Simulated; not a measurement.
# HgTe: the cost of one run

Method: DFT PBE, scalar-relativistic, plane waves, PAW.

## Step 1: Starting point

Symmetry: P3_121, No. 152, trigonal system. Conventional cell: a = 4.655 Å, b = 4.655 Å, c = 10.423 Å, α = 90.00°, β = 90.00°, γ = 120.00°. Hg (site symmetry 2) is surrounded by 2 Te at 2.72 Å. Te (site symmetry 2) has 2 Hg at 2.72 Å as nearest neighbours.

Structure file:

```
CELL_PARAMETERS angstrom
4.65544 0.00000 0.00000
-2.32772 4.03173 0.00000
0.00000 0.00000 10.42319
ATOMIC_POSITIONS crystal
Hg 0.31614 0.31614 0.00000
Hg 0.00000 0.68386 0.66667
Hg 0.68386 0.00000 0.33333
Te 0.48557 0.48557 0.50000
Te 0.00000 0.51443 0.16667
Te 0.51443 0.00000 0.83333
```

The structure comes from the Materials Project (structure only).

(A quick probe on a coarse mesh, which set the mesh and smearing, is not shown.)

## Step 3: Relaxing cell and atoms

input.yaml reads:

```yaml
crystal:
  lattice:
    - [4.6554375016, 0.0, 0.0]
    - [-2.3277187508, 4.0317271421, 0.0]
    - [0.0, 0.0, 10.42318864]
  atoms:
    - { symbol: Hg, position: [0.31614153, 0.31614153, 0.0] }
    - { symbol: Hg, position: [0.0, 0.68385847, 0.66666667] }
    - { symbol: Hg, position: [0.68385847, 0.0, 0.33333333] }
    - { symbol: Te, position: [0.48557095, 0.48557095, 0.5] }
    - { symbol: Te, position: [0.0, 0.51442905, 0.16666667] }
    - { symbol: Te, position: [0.51442905, 0.0, 0.83333333] }
basis:
  ecutwfc: 420
kpoints:
  mp_grid: { grid: [6, 6, 4] }
hamiltonian:
  xc: pbe
scf:
  occupations: { method: gaussian, width: 0.02 }
output:
  forces: true
  stress: true
  eigenvalues: true
relax:
  adjacent_minimum: "off"
  f_tol: 0.005
  max_steps: 80
  cell: { stress_tol: 0.05 }
```

The run is started by

```bash
> dft run input.yaml --threads 1 --pin off --max-ram 2560MiB --backend cpu --events-out ev --progress --plain --runs-dir out
```

What time and memory should one allow on 1 thread of AMD EPYC 9R45 (Zen 5), shared host?

About 34 s, with a peak of 0.62 GiB.
